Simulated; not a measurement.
# HfClO (quartet): relaxing a cheap start

Where does this start of HfClO (quartet) end when it is relaxed?

Computed with an electronic-structure code, Gaussian basis. Level: UKS PBE0/def2-SVP.

### Step 1. The system as given

3 atoms, charge 0, spin multiplicity 4.

Atoms are counted from 1 here; the program's logs count them from 0.

Bond lengths: O1–Hf2 1.732 Å, Hf2–Cl3 2.242 Å. Angles: O1–Hf2–Cl3 107.1°.

As a file:

```
atom     x (Å)     y (Å)     z (Å)
  O1   0.56197   1.21395   1.08441
 Hf2  -0.34950  -0.10689   0.43172
 Cl3   1.11105  -1.73295  -0.06723
```

The start is a generated structure. Sticks and bond lists go by distance. No spin-orbit coupling is included. Elements past krypton take def2 core potentials. 

### Step 2. The run

File in.yaml:

```yaml
crystal:
  periodic: [false, false, false]
  atoms:
    - {symbol: O, position_ang: [0.561970, 1.213950, 1.084410]}
    - {symbol: Hf, position_ang: [-0.349500, -0.106890, 0.431720]}
    - {symbol: Cl, position_ang: [1.111050, -1.732950, -0.067230]}
basis:
  gaussian: {orbitals: def2-SVP}
magnetization: {spin_polarized: true, initial_magnetization: 3}
hamiltonian: {xc: pbe0}
relax: {f_tol: 0.01, max_steps: 150}
```

Started as:

```bash
> dft run in.yaml --threads 1 --pin off --events-out ev --progress --plain --max-ram 16896MiB --backend cuda --devices 0, --max-vram 18GiB
```

What it wrote:

```text
Functional definition: PBE0
  name "PBE0"
  cite "Adamo & Barone, J. Chem. Phys. 110, 6158 (1999) doi:10.1063/1.478522"
  cite "Perdew, Burke & Ernzerhof, Phys. Rev. Lett. 77, 3865 (1996) doi:10.1103/PhysRevLett.77.3865"
  parent pbe
  parameter a = 0.25
  parameter kappa = 0.804
  parameter beta = 0.06672455060314922
  exchange = (1 - a)*pbe_x(kappa = kappa, mu = beta*pi^2/3) + a*exact_x
  correlation = pbe_c(beta = beta)
658 factors; integrals over basis functions are off by at most 2.2e-4 eV
mean field evaluation 1: about -15849.4425 eV, gradient 4.9e1 eV
mean field evaluation 2: about -15671.3213 eV, gradient 1.5e2 eV
mean field evaluation 4: about -15860.6563 eV, gradient 1.1e1 eV
mean field evaluation 8: about -15861.4278 eV, gradient 1.5e-1 eV
mean field evaluation 16: about -15861.4647 eV, gradient 3.4e-2 eV
mean field evaluation 32: about -15861.4651 eV, gradient 4.1e-5 eV
mean field -15861.46511581 eV, -582.8980917187 hartree, gradient 3.7e-6 eV, S^2 3.755705; 4 other end points of the search recorded, 0 dependent functions left out
the calculation of the forces begins
reference -15861.46515202 eV, -582.8980930495 hartree; 20, 17 occupied and 44, 47 virtual orbitals, 658 factors
relax step   1: F+E_penalty+E_count = -15861.46511581 eV  Δ(F+E_penalty+E_count) = +0.000e0 eV  max|allowed force component| = 5.873e0 eV/Å  Δτ_max = 0.0000 Å  (124 SCF iters, accepted)
these checks for a lower state are left out or cut short: starts, cluster_reference, orbital_swaps, neighbouring_geometries, increment
658 factors; integrals over basis functions are off by at most 2.5e-4 eV
mean field evaluation 64: about -15862.3731 eV, gradient 2.0e-4 eV
mean field -15862.37314771 eV, -582.9314612756 hartree, gradient 3.4e-6 eV, S^2 3.753381; 0 other end points of the search recorded, 0 dependent functions left out
the calculation of the forces begins
reference -15862.37318521 eV, -582.9314626536 hartree; 20, 17 occupied and 44, 47 virtual orbitals, 658 factors
relax step   2: F+E_penalty+E_count = -15862.37314771 eV  Δ(F+E_penalty+E_count) = -9.080e-1 eV  max|allowed force component| = 2.428e0 eV/Å  Δτ_max = 0.1971 Å  (84 SCF iters, accepted)
these checks for a lower state are left out or cut short: starts, cluster_reference, orbital_swaps, neighbouring_geometries, increment
658 factors; integrals over basis functions are off by at most 2.7e-4 eV
mean field -15862.60962375 eV, -582.9401516098 hartree, gradient 6.8e-6 eV, S^2 3.753263; 0 other end points of the search recorded, 0 dependent functions left out
the calculation of the forces begins
reference -15862.60966177 eV, -582.9401530071 hartree; 20, 17 occupied and 44, 47 virtual orbitals, 658 factors
relax step   3: F+E_penalty+E_count = -15862.60962375 eV  Δ(F+E_penalty+E_count) = -2.365e-1 eV  max|allowed force component| = 5.946e-1 eV/Å  Δτ_max = 0.1957 Å  (89 SCF iters, accepted)
these checks for a lower state are left out or cut short: starts, cluster_reference, orbital_swaps, neighbouring_geometries, increment
658 factors; integrals over basis functions are off by at most 3.1e-4 eV
mean field evaluation 96: about -15862.6385 eV, gradient 2.5e-5 eV
mean field -15862.64039747 eV, -582.9412825232 hartree, gradient 1.0e-9 eV, S^2 3.753368; 1 other end points of the search recorded, 0 dependent functions left out
the calculation of the forces begins
reference -15862.64043530 eV, -582.9412839134 hartree; 20, 17 occupied and 44, 47 virtual orbitals, 658 factors
relax step   4: F+E_penalty+E_count = -15862.64039747 eV  Δ(F+E_penalty+E_count) = -3.077e-2 eV  max|allowed force component| = 6.211e-1 eV/Å  Δτ_max = 0.1936 Å  (304 SCF iters, accepted)
these checks for a lower state are left out or cut short: starts, cluster_reference, orbital_swaps, neighbouring_geometries, increment
658 factors; integrals over basis functions are off by at most 3.0e-4 eV
mean field evaluation 128: about -15862.6284 eV, gradient 2.1e-1 eV
mean field -15862.65848603 eV, -582.9419472654 hartree, gradient 7.9e-10 eV, S^2 3.753304; 0 other end points of the search recorded, 0 dependent functions left out
the calculation of the forces begins
reference -15862.65852396 eV, -582.9419486594 hartree; 20, 17 occupied and 44, 47 virtual orbitals, 658 factors
relax step   5: F+E_penalty+E_count = -15862.65848603 eV  Δ(F+E_penalty+E_count) = -1.809e-2 eV  max|allowed force component| = 2.534e-1 eV/Å  Δτ_max = 0.0449 Å  (185 SCF iters, accepted)
these checks for a lower state are left out or cut short: starts, cluster_reference, orbital_swaps, neighbouring_geometries, increment
658 factors; integrals over basis functions are off by at most 3.0e-4 eV
mean field evaluation 160: about -15862.6620 eV, gradient 1.0e-2 eV
mean field -15862.66195861 eV, -582.9420748805 hartree, gradient 1.1e-9 eV, S^2 3.753302; 0 other end points of the search recorded, 0 dependent functions left out
the calculation of the forces begins
reference -15862.66199648 eV, -582.9420762723 hartree; 20, 17 occupied and 44, 47 virtual orbitals, 658 factors
relax step   6: F+E_penalty+E_count = -15862.66195861 eV  Δ(F+E_penalty+E_count) = -3.473e-3 eV  max|allowed force component| = 3.456e-2 eV/Å  Δτ_max = 0.0113 Å  (176 SCF iters, accepted)
these checks for a lower state are left out or cut short: starts, cluster_reference, orbital_swaps, neighbouring_geometries, increment
658 factors; integrals over basis functions are off by at most 3.0e-4 eV
mean field evaluation 192: about -15862.6621 eV, gradient 6.9e-6 eV
mean field -15862.66211022 eV, -582.9420804519 hartree, gradient 7.7e-10 eV, S^2 3.753299; 0 other end points of the search recorded, 0 dependent functions left out
the calculation of the forces begins
reference -15862.66214808 eV, -582.9420818435 hartree; 20, 17 occupied and 44, 47 virtual orbitals, 658 factors
relax step   7: F+E_penalty+E_count = -15862.66211022 eV  Δ(F+E_penalty+E_count) = -1.516e-4 eV  max|allowed force component| = 7.038e-3 eV/Å  Δτ_max = 0.0058 Å  (181 SCF iters, accepted)
658 factors; integrals over basis functions are off by at most 3.0e-4 eV
mean field evaluation 224: about -15862.6613 eV, gradient 2.5e-3 eV
mean field evaluation 256: about -15862.5682 eV, gradient 3.7e0 eV
mean field evaluation 288: about -15862.6509 eV, gradient 1.5e0 eV
mean field -15862.66211022 eV, -582.9420804519 hartree, gradient 7.7e-10 eV, S^2 3.753299; 9 other end points of the search recorded, 0 dependent functions left out
the calculation of the forces begins
reference -15862.66214808 eV, -582.9420818435 hartree; 20, 17 occupied and 44, 47 virtual orbitals, 658 factors
Total energy: -15862.66214808 eV, -582.9420818435 hartree
Atom 0 at     0.323924     1.660300     1.240578 Å, force     0.003977    -0.007038    -0.002436 eV/Å
Atom 1 at    -0.030721    -0.143910     0.454032 Å, force    -0.005214     0.000253    -0.000510 eV/Å
Atom 2 at     1.030316    -2.142281    -0.245710 Å, force     0.001237     0.006785     0.002946 eV/Å
Dipole moment:    -0.316761     0.045564    -0.007089 e Å
```

It took 69 s on 1 × NVIDIA H100 80GB HBM3 with 1 thread of AMD EPYC 7R13 (Zen 3), shared host; peak host memory 2.7 GiB.

Relaxation path:

```
step  energy from step 1 (eV)  largest force component (eV/Å)
   1                   0.0000                          5.8727
   2                  -0.9080                          2.4280
   3                  -1.1445                          0.5946
   4                  -1.1753                          0.6211
   5                  -1.1934                          0.2534
   6                  -1.1968                          0.0346
   7                  -1.1970                          0.0070
```

Bonds that changed most:

```
   bond  before (Å)  after (Å)  change (Å)
 O1–Hf2       1.732      2.000      +0.267
Hf2–Cl3       2.242      2.368      +0.126
```

Mulliken charges at the end point, from the report:

```
atom  value (e)
  O1      -0.31
 Hf2       0.61
 Cl3      -0.30
```

At the end: Bond lengths: O1–Hf2 2.000 Å, Hf2–Cl3 2.368 Å. Angles: O1–Hf2–Cl3 142.9°.

### Step 3. Outcome

```
                  quantity           value
                     steps               7
             energy gained        1.197 eV
shift from the start (rms)         0.443 Å
              total energy  -15862.6621 eV
             dipole moment          1.54 D
                      ⟨S²⟩           3.753
```

**Reading.** The bonds of the start are those of the end. O1–Hf2 went from 1.732 to 2.000 Å. No vibrations were run, so this is a stationary point, not a proven minimum, and this spin need not be the ground state's.
